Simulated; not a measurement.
# Si2H6O2: one molecule under many settings

How do the results and run time of Si2H6O2 respond when the settings are drawn wide?

The runs use an electronic-structure code, Gaussian basis; the settings change from run to run.

### Step 1. The relaxed structure

The geometry comes from an earlier relaxation with PBE0-D4 in a triple-zeta def2 set; it is a stationary point, not always the lowest conformer.

SMILES `O[SiH](O)[SiH3]`, 10 atoms, charge 0, spin multiplicity 1.

Atoms are counted from 1 here; the program's logs count them from 0.

Bond lengths: O1–Si2 1.648 Å, O1–H5 0.959 Å, Si2–O3 1.647 Å, Si2–Si4 2.344 Å, Si2–H6 1.486 Å, O3–H7 0.959 Å, Si4–H8 1.490 Å, Si4–H9 1.489 Å, Si4–H10 1.487 Å. Angles: Si2–O1–H5 117.5°, O1–Si2–O3 112.8°, O1–Si2–Si4 112.1°, O1–Si2–H6 103.0°, O3–Si2–Si4 104.5°, O3–Si2–H6 110.8°, Si4–Si2–H6 113.8°, Si2–O3–H7 117.7°, Si2–Si4–H8 109.9°, Si2–Si4–H9 110.0°, Si2–Si4–H10 111.3°, H8–Si4–H9 108.1°, H8–Si4–H10 108.7°, H9–Si4–H10 108.7°.

### Step 2. B97/aug-cc-pVDZ

Set apart from the defaults: atoms shaken by 0.03 Å, the search for lower states set to off.

The input, in.yaml:

```yaml
crystal:
  periodic: [false, false, false]
  atoms:
    - {symbol: O, position_ang: [-1.295590, 0.377191, -1.432067]}
    - {symbol: Si, position_ang: [0.066763, 0.584576, -0.491024]}
    - {symbol: O, position_ang: [1.381899, 0.061442, -1.312425]}
    - {symbol: Si, position_ang: [-0.019060, -0.541437, 1.522988]}
    - {symbol: H, position_ang: [-1.593359, -0.561613, -1.582807]}
    - {symbol: H, position_ang: [0.144372, 2.051941, -0.412680]}
    - {symbol: H, position_ang: [1.699758, 0.461959, -2.083732]}
    - {symbol: H, position_ang: [-0.244217, -2.027019, 1.270641]}
    - {symbol: H, position_ang: [-1.176565, -0.045127, 2.263937]}
    - {symbol: H, position_ang: [1.189625, -0.396119, 2.272875]}
basis:
  gaussian: {orbitals: aug-cc-pVDZ}
hamiltonian: {xc: {name: B97}}
scf: {lower_state_search: off}
```

On the command line:

```console
$ dft run in.yaml --threads 2 --pin off --events-out ev --progress --plain --max-ram 22528MiB --backend cpu
```

Log:

```text
Functional definition: B97
  name "B97"
  cite "Becke, J. Chem. Phys. 107, 8554 (1997) doi:10.1063/1.475007"
  parameter cx = 0.1943
  parameter cx0 = 0.8094
  parameter cx1 = 0.5073
  parameter cx2 = 0.7481
  parameter css0 = 0.1737
  parameter css1 = 2.3487
  parameter css2 = -2.4868
  parameter cos0 = 0.9454
  parameter cos1 = 0.7471
  parameter cos2 = -4.5961
  exchange = spin_sum(e_x_unif_s*poly(b97_u_x, cx0, cx1, cx2)) + cx*exact_x
  correlation = spin_sum(e_c_pw_same_spin*poly(b97_u_same, css0, css1, css2))
      + integral(e_c_pw_opposite_spin*poly(b97_u_opposite, cos0, cos1, cos2))
these checks for a lower state are left out or cut short: stability, starts, cluster_reference, orbital_swaps, neighbouring_geometries, increment
1408 factors; their error is unknown
mean field evaluation 1: about -19936.6942 eV, gradient 7.3e1 eV
mean field evaluation 2: about -19914.2232 eV, gradient 1.3e2 eV
mean field evaluation 4: about -19945.8049 eV, gradient 5.2e0 eV
mean field evaluation 8: about -19945.8635 eV, gradient 2.2e-1 eV
mean field evaluation 16: about -19945.9302 eV, gradient 3.8e-5 eV
mean field -19945.93020751 eV, -732.9994152888 hartree, gradient 1.2e-6 eV, S^2 0.000000; 0 other end points of the search recorded, 0 dependent functions left out
reference -19945.93025356 eV, -732.9994169814 hartree; 25, 25 occupied and 129, 129 virtual orbitals, 1408 factors
Total energy: -19945.93025356 eV, -732.9994169814 hartree
Checks for a lower state left out: stability, starts, cluster_reference, orbital_swaps, neighbouring_geometries, increment
```

Wall time 3 s (2 threads of AMD EPYC 7R13, shared host).

### Step 3. SPW92/STO-3G

This run has atoms shaken by 0.15 Å.

The input, in.yaml:

```yaml
crystal:
  periodic: [false, false, false]
  atoms:
    - {symbol: O, position_ang: [-1.317362, 0.458057, -1.349573]}
    - {symbol: Si, position_ang: [0.134187, 0.707610, -0.707108]}
    - {symbol: O, position_ang: [1.416460, 0.069341, -1.292594]}
    - {symbol: Si, position_ang: [0.167684, -0.368397, 1.410430]}
    - {symbol: H, position_ang: [-1.802144, -0.628756, -1.904454]}
    - {symbol: H, position_ang: [0.249360, 1.887425, -0.607340]}
    - {symbol: H, position_ang: [1.725938, 0.271933, -1.733320]}
    - {symbol: H, position_ang: [-0.076744, -1.928391, 1.178871]}
    - {symbol: H, position_ang: [-1.176286, -0.421712, 2.413453]}
    - {symbol: H, position_ang: [1.229405, -0.382259, 2.424082]}
basis:
  gaussian: {orbitals: STO-3G}
hamiltonian: {xc: {name: SPW92}}
```

The command is unchanged.

Log:

```text
Functional definition: SPW92
  name "SPW92"
  cite "Dirac, Proc. Camb. Phil. Soc. 26, 376 (1930) doi:10.1017/S0305004100016108"
  cite "Slater, Phys. Rev. 81, 385 (1951) doi:10.1103/PhysRev.81.385"
  cite "Perdew & Wang, Phys. Rev. B 45, 13244 (1992) doi:10.1103/PhysRevB.45.13244"
  exchange = slater_x
  correlation = pw_c
419 factors; integrals over basis functions are off by at most 4.5e-5 eV
mean field evaluation 1: about -19588.8783 eV, gradient 3.3e1 eV
mean field evaluation 2: about -19581.3552 eV, gradient 6.1e1 eV
mean field evaluation 4: about -19592.3508 eV, gradient 4.3e0 eV
mean field evaluation 8: about -19592.3384 eV, gradient 8.0e-2 eV
mean field -19592.33840592 eV, -720.0051562536 hartree, gradient 2.2e-5 eV, S^2 0.000000; 0 other end points of the search recorded, 0 dependent functions left out
reference -19592.33842774 eV, -720.0051570555 hartree; 25, 25 occupied and 9, 9 virtual orbitals, 419 factors
Total energy: -19592.33842774 eV, -720.0051570555 hartree
```

It took 0.3 s on 2 threads of AMD EPYC 7R13, shared host.

### Step 4. B97M-V/def2-SVPD

This run has atoms shaken by 0.15 Å, relativity set to none, high accuracy.

The input, in.yaml:

```yaml
crystal:
  periodic: [false, false, false]
  atoms:
    - {symbol: O, position_ang: [-1.191456, 0.470490, -1.363603]}
    - {symbol: Si, position_ang: [0.076839, 0.397747, -0.596935]}
    - {symbol: O, position_ang: [1.327353, -0.192356, -1.507044]}
    - {symbol: Si, position_ang: [-0.183541, -0.149016, 1.271410]}
    - {symbol: H, position_ang: [-1.489254, -0.499267, -1.703688]}
    - {symbol: H, position_ang: [0.197134, 2.166789, -0.233318]}
    - {symbol: H, position_ang: [1.702912, 0.458352, -2.179540]}
    - {symbol: H, position_ang: [-0.381446, -2.114836, 1.149247]}
    - {symbol: H, position_ang: [-1.286453, -0.018148, 2.308495]}
    - {symbol: H, position_ang: [1.307444, -0.232105, 2.338829]}
basis:
  gaussian: {orbitals: def2-SVPD}
hamiltonian: {xc: {name: B97M-V}, pseudopotentials: {relativity: none}}
accuracy: high
```

The command is unchanged.

Log:

```text
Functional definition: B97M-V
  name "B97M-V"
  cite "Mardirossian & Head-Gordon, J. Chem. Phys. 142, 074111 (2015) doi:10.1063/1.4907719"
  cite "Becke, J. Chem. Phys. 107, 8554 (1997) doi:10.1063/1.475007"
  cite "Vydrov & Van Voorhis, J. Chem. Phys. 133, 244103 (2010) doi:10.1063/1.3521275"
  # Of w^i u^j: cxij and so on, Table III.
  parameter cx00 = 1.000
  parameter cx01 = 1.308
  parameter cx02 = 1.901
  parameter cx10 = 0.416
  parameter cx11 = 3.070
  parameter css00 = 1.000
  parameter css02 = -1.855
  parameter css10 = -5.668
  parameter css32 = -20.497
  parameter css42 = -20.364
  parameter cos00 = 1.000
  parameter cos01 = 1.573
  parameter cos03 = -6.298
  parameter cos10 = 2.535
  parameter cos32 = -6.427
  parameter b = 6.0
  parameter c = 0.01
  gx(w, u) = cx00 + cx01*u + cx02*u^2 + (cx10 + cx11*u)*w
  gss(w, u) = css00 + css02*u^2 + css10*w + (css32*w^3 + css42*w^4)*u^2
  gos(w, u) = cos00 + cos01*u + cos03*u^3 + cos10*w + cos32*w^3*u^2
  exchange = spin_sum(e_x_unif_s*gx(b97_w, b97_u_x))
  correlation = spin_sum(e_c_pw_mod_same_spin*gss(b97_w, b97_u_same))
      + integral(e_c_pw_mod_opposite_spin*gos(b97_w_opposite, b97_u_opposite)) + vv10(b, c)
2800 factors; integrals over basis functions are off by at most 3.6e-9 eV
mean field evaluation 1: about -19922.0600 eV, gradient 7.1e1 eV
mean field evaluation 2: about -19883.5544 eV, gradient 1.5e2 eV
mean field evaluation 4: about -19930.9266 eV, gradient 5.5e0 eV
mean field evaluation 8: about -19931.0575 eV, gradient 7.1e-1 eV
mean field evaluation 16: about -19931.0594 eV, gradient 2.7e-4 eV
mean field -19931.05942769 eV, -732.4529242102 hartree, gradient 8.8e-8 eV, S^2 0.000000; 0 other end points of the search recorded, 0 dependent functions left out
reference -19931.05943544 eV, -732.4529244950 hartree; 25, 25 occupied and 117, 117 virtual orbitals, 2800 factors
Total energy: -19931.05943544 eV, -732.4529244950 hartree
```

Wall time 31 s (2 threads of AMD EPYC 7R13, shared host); peak memory 0.85 GiB.

### Step 5. HSE06/6-31G

Set apart from the defaults: D3(BJ) dispersion.

The input, in.yaml:

```yaml
crystal:
  periodic: [false, false, false]
  atoms:
    - {symbol: O, position_ang: [-1.306346, 0.375004, -1.445556]}
    - {symbol: Si, position_ang: [0.054128, 0.590926, -0.541292]}
    - {symbol: O, position_ang: [1.408525, 0.006414, -1.274111]}
    - {symbol: Si, position_ang: [-0.050619, -0.556185, 1.499926]}
    - {symbol: H, position_ang: [-1.594785, -0.525513, -1.603378]}
    - {symbol: H, position_ang: [0.128660, 2.067927, -0.396837]}
    - {symbol: H, position_ang: [1.697698, 0.433463, -2.082877]}
    - {symbol: H, position_ang: [-0.270288, -2.009441, 1.254933]}
    - {symbol: H, position_ang: [-1.188479, -0.046151, 2.312887]}
    - {symbol: H, position_ang: [1.204707, -0.387644, 2.279204]}
basis:
  gaussian: {orbitals: 6-31G}
hamiltonian: {xc: {name: HSE06}, dispersion: d3bj}
```

The command is unchanged.

Log:

```text
Functional definition: HSE06
  name "HSE06"
  cite "Heyd, Scuseria & Ernzerhof, J. Chem. Phys. 118, 8207 (2003) doi:10.1063/1.1564060"
  cite "Krukau, Vydrov, Izmaylov & Scuseria, J. Chem. Phys. 125, 224106 (2006) doi:10.1063/1.2404663"
  cite "Heyd & Scuseria, J. Chem. Phys. 120, 7274 (2004) doi:10.1063/1.1668634"
  cite "Ernzerhof & Perdew, J. Chem. Phys. 109, 3313 (1998) doi:10.1063/1.476928"
  cite "Perdew, Burke & Ernzerhof, Phys. Rev. Lett. 77, 3865 (1996) doi:10.1103/PhysRevLett.77.3865"
  parent pbe
  parameter a = 0.25
  parameter omega = 0.11/bohr
  # The whole range is PBE's own exchange, as in plane waves. The composition of these papers is wPBEh.
  exchange = pbe_x - a*pbe_x_sr(omega) + a*exact_x_sr(omega)
  correlation = pbe_c
622 factors; integrals over basis functions are off by at most 2.8e-4 eV
122 factors; integrals over basis functions are off by at most 4.1e-7 eV
mean field evaluation 1: about -19925.3459 eV, gradient 6.4e1 eV
mean field evaluation 2: about -19912.2639 eV, gradient 1.0e2 eV
mean field evaluation 4: about -19932.3786 eV, gradient 2.7e0 eV
mean field evaluation 8: about -19932.5676 eV, gradient 1.6e-1 eV
mean field evaluation 16: about -19932.5677 eV, gradient 7.5e-6 eV
mean field -19932.56771269 eV, -732.5083526616 hartree, gradient 7.8e-6 eV, S^2 0.000000; 0 other end points of the search recorded, 0 dependent functions left out
reference -19932.56775167 eV, -732.5083540943 hartree; 25, 25 occupied and 31, 31 virtual orbitals, 622 factors
Total energy: -19932.71085417 eV, -732.5136130141 hartree
```

Wall time 0.91 s (2 threads of AMD EPYC 7R13, shared host).

### Step 6. PBE-QIDH/def2-TZVPD

This run has multiplicity 3.

in.yaml, as its differences from that of step 5:

```diff
@@ -14,3 +14,4 @@
 basis:
-  gaussian: {orbitals: 6-31G}
-hamiltonian: {xc: {name: HSE06}, dispersion: d3bj}
+  gaussian: {orbitals: def2-TZVPD}
+magnetization: {spin_polarized: true, initial_magnetization: 2}
+hamiltonian: {xc: {name: PBE-QIDH}}
```

Launched as before.

Log:

```text
Functional definition: PBE-QIDH
  name "PBE-QIDH"
  cite "Brémond, Sancho-García, Pérez-Jiménez & Adamo, J. Chem. Phys. 141, 031101 (2014) doi:10.1063/1.4890314"
  cite "Perdew, Burke & Ernzerhof, Phys. Rev. Lett. 77, 3865 (1996) doi:10.1103/PhysRevLett.77.3865"
  parameter a = 3^(-1/3)
  parameter c = 1/3
  exchange = (1 - a)*pbe_x + a*exact_x
  correlation = (1 - c)*pbe_c + c*(mp2_os + mp2_ss)
1477 factors; integrals over basis functions are off by at most 9.8e-4 eV
mean field evaluation 1: about -19915.6363 eV, gradient 4.1e1 eV
mean field evaluation 2: about -19915.7080 eV, gradient 4.1e1 eV
mean field evaluation 4: about -19922.0087 eV, gradient 4.2e0 eV
mean field evaluation 8: about -19922.2802 eV, gradient 1.0e0 eV
mean field evaluation 16: about -19922.3558 eV, gradient 2.6e-2 eV
mean field evaluation 32: about -19922.3559 eV, gradient 3.8e-4 eV
mean field -19922.35594641 eV, -732.1330771727 hartree, gradient 8.8e-6 eV, S^2 2.009756; 3 other end points of the search recorded, 0 dependent functions left out
12 core orbitals not correlated: weight in the atoms' cores, before any rotation towards them, 1.000 or more for the frozen orbitals, at most 0.000 for the correlated occupied ones
reference -19922.35597006 eV, -732.1330780417 hartree; 14, 12 occupied and 194, 196 virtual orbitals, 1477 factors
second order -21.93808016 eV of doubles, -0.00000000 eV of singles
Total energy: -19929.66866345 eV, -732.4018145670 hartree
```

It took 24 s on 2 threads of AMD EPYC 7R13, shared host; peak memory 0.82 GiB.

⟨S²⟩ 2.010.

(Continued in part 2 of 2.)
